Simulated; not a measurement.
# Ionising iron step by step, Fe to Fe¹²⁺

Wanted: the ionisation ladder of iron and its errors against NIST. Each value is a difference of total energies (Δ-SCF).

Program: a radial shooting solver on a logarithmic mesh, Libxc functionals. Level of theory: Dirac Kohn-Sham, exchange-only PBE, spin-unpolarised, spherical densities, finite nucleus; open shells fill j = l - 1/2 first. These are calculated values, not measurements, unless marked.

### 1 Starting point

- element: iron (Z = 26)
- charges: 0 to 12
- first configuration: [Ar] 3d6 4s2
- last configuration: [Ne] 3s2 3p2

### 2 Fe, [Ar] 3d6 4s2

Input:

```text
Z 26
configuration [Ar] 3d6 4s2
relativity Dirac
functional pbe,
spin unpolarised
j_filling energy
nucleus finite rms 3.7377 fm
c 137.035999084
```

### 3 Fe⁺, [Ar] 3d6 4s1

Changes since step 2:

```diff
@@ -1,3 +1,3 @@
 Z 26
-configuration [Ar] 3d6 4s2
+configuration [Ar] 3d6 4s1
 relativity Dirac
```

### 4 Fe²⁺, [Ar] 3d6

Changes since step 3:

```diff
@@ -1,3 +1,3 @@
 Z 26
-configuration [Ar] 3d6 4s1
+configuration [Ar] 3d6 4s0 4p0
 relativity Dirac
```

### 5 Fe³⁺, [Ar] 3d5

Changes since step 4:

```diff
@@ -1,3 +1,3 @@
 Z 26
-configuration [Ar] 3d6 4s0 4p0
+configuration [Ar] 3d5
 relativity Dirac
```

### 6 Fe⁴⁺, [Ar] 3d4

Changes since step 5:

```diff
@@ -1,3 +1,3 @@
 Z 26
-configuration [Ar] 3d5
+configuration [Ar] 3d4
 relativity Dirac
```

### 7 Fe⁵⁺, [Ar] 3d3

Changes since step 6:

```diff
@@ -1,3 +1,3 @@
 Z 26
-configuration [Ar] 3d4
+configuration [Ar] 3d3
 relativity Dirac
```

### 8 Fe⁶⁺, [Ar] 3d2

Changes since step 7:

```diff
@@ -1,3 +1,3 @@
 Z 26
-configuration [Ar] 3d3
+configuration [Ar] 3d2
 relativity Dirac
```

### 9 Fe⁷⁺, [Ar] 3d1

Changes since step 8:

```diff
@@ -1,3 +1,3 @@
 Z 26
-configuration [Ar] 3d2
+configuration [Ar] 3d1
 relativity Dirac
```

### 10 Fe⁸⁺, [Ar]

Changes since step 9:

```diff
@@ -1,3 +1,3 @@
 Z 26
-configuration [Ar] 3d1
+configuration [Ar]
 relativity Dirac
```

### 11 Fe⁹⁺, [Ne] 3s2 3p5

Changes since step 10:

```diff
@@ -1,3 +1,3 @@
 Z 26
-configuration [Ar]
+configuration [Ne] 3s2 3p5
 relativity Dirac
```

### 12 Fe¹⁰⁺, [Ne] 3s2 3p4

Changes since step 11:

```diff
@@ -1,3 +1,3 @@
 Z 26
-configuration [Ne] 3s2 3p5
+configuration [Ne] 3s2 3p4
 relativity Dirac
```

### 13 Fe¹¹⁺, [Ne] 3s2 3p3

Changes since step 12:

```diff
@@ -1,3 +1,3 @@
 Z 26
-configuration [Ne] 3s2 3p4
+configuration [Ne] 3s2 3p3 4s0 3d0
 relativity Dirac
```

### 14 Fe¹²⁺, [Ne] 3s2 3p2

Changes since step 13:

```diff
@@ -1,3 +1,3 @@
 Z 26
-configuration [Ne] 3s2 3p3 4s0 3d0
+configuration [Ne] 3s2 3p2 4s0 3d0
 relativity Dirac
```

Q: Predict the outcome of this session. Wanted: for each run, species; configuration; Δ-SCF; −ε(HOMO); NIST; error.

The runs gave:

| species | configuration | Δ-SCF (eV) | −ε(HOMO) (eV) | NIST (eV) | error (%) |
| --- | --- | --- | --- | --- | --- |
| Fe | [Ar] 3d6 4s2 | 8.085 | 4.632 | 7.902 (exp.) | +2.3 |
| Fe⁺ | [Ar] 3d6 4s1 | 15.728 | 11.734 | 16.199 (exp.) | -2.9 |
| Fe²⁺ | [Ar] 3d6 | 33.027 | 24.614 | 30.65 (exp.) | +7.8 |
| Fe³⁺ | [Ar] 3d5 | 51.742 | 41.934 | 54.91 (exp.) | -5.8 |
| Fe⁴⁺ | [Ar] 3d4 | 73.182 | 62.161 | 75.0 (semi-emp.) | -2.4 |
| Fe⁵⁺ | [Ar] 3d3 | 96.653 | 84.568 | 98.99 (exp.) | -2.4 |
| Fe⁶⁺ | [Ar] 3d2 | 122.14 | 109.07 | 124.97 (exp.) | -2.3 |
| Fe⁷⁺ | [Ar] 3d1 | 149.50 | 135.52 | 151.06 (exp.) | -1.0 |
| Fe⁸⁺ | [Ar] | 232.60 | 218.20 | 233.6 (semi-emp.) | -0.4 |
| Fe⁹⁺ | [Ne] 3s2 3p5 | 262.00 | 247.16 | 262.1 (semi-emp.) | -0.0 |
| Fe¹⁰⁺ | [Ne] 3s2 3p4 | 292.25 | 276.99 | 290.9 (semi-emp.) | +0.5 |
| Fe¹¹⁺ | [Ne] 3s2 3p3 | 323.28 | 307.64 | 331 (semi-emp.) | -2.3 |

**Reading.** Reference values: NIST Atomic Spectra Database (exp. measured, semi-emp. semi-empirical, theory a theoretical value adopted there). Per unit of the charge left behind, the cost jumps most at Fe²⁺ ([Ar] 3d6): from 15.728 to 33.027 eV. There the highest level belongs to another shell. The Δ-SCF values miss the measured or semi-empirical entries by -0.7 % in the signed mean; the largest miss is +7.8 % (Fe²⁺). Minus the highest eigenvalue gives 57 to 95 % of the Δ-SCF value along the ladder. Spin polarisation and multiplet splitting are left out, so open shells lie too high by an amount that depends on their filling.

**Sources of the measured values.**

NIST Atomic Spectra Database reports: ionisation energy of Fe 7.90247 eV; ionisation energy of Fe⁺ 16.1992 eV; ionisation energy of Fe²⁺ 30.651 ± 0.012 eV; ionisation energy of Fe³⁺ 54.91 ± 0.04 eV; ionisation energy of Fe⁵⁺ 98.985 ± 0.015 eV; ionisation energy of Fe⁶⁺ 124.967 eV; ionisation energy of Fe⁷⁺ 151.06 eV.

Timing: 13 timed runs behind this needed 0.06 to 0.11 s of wall time each (median 0.07 s), on one thread (processor not recorded).
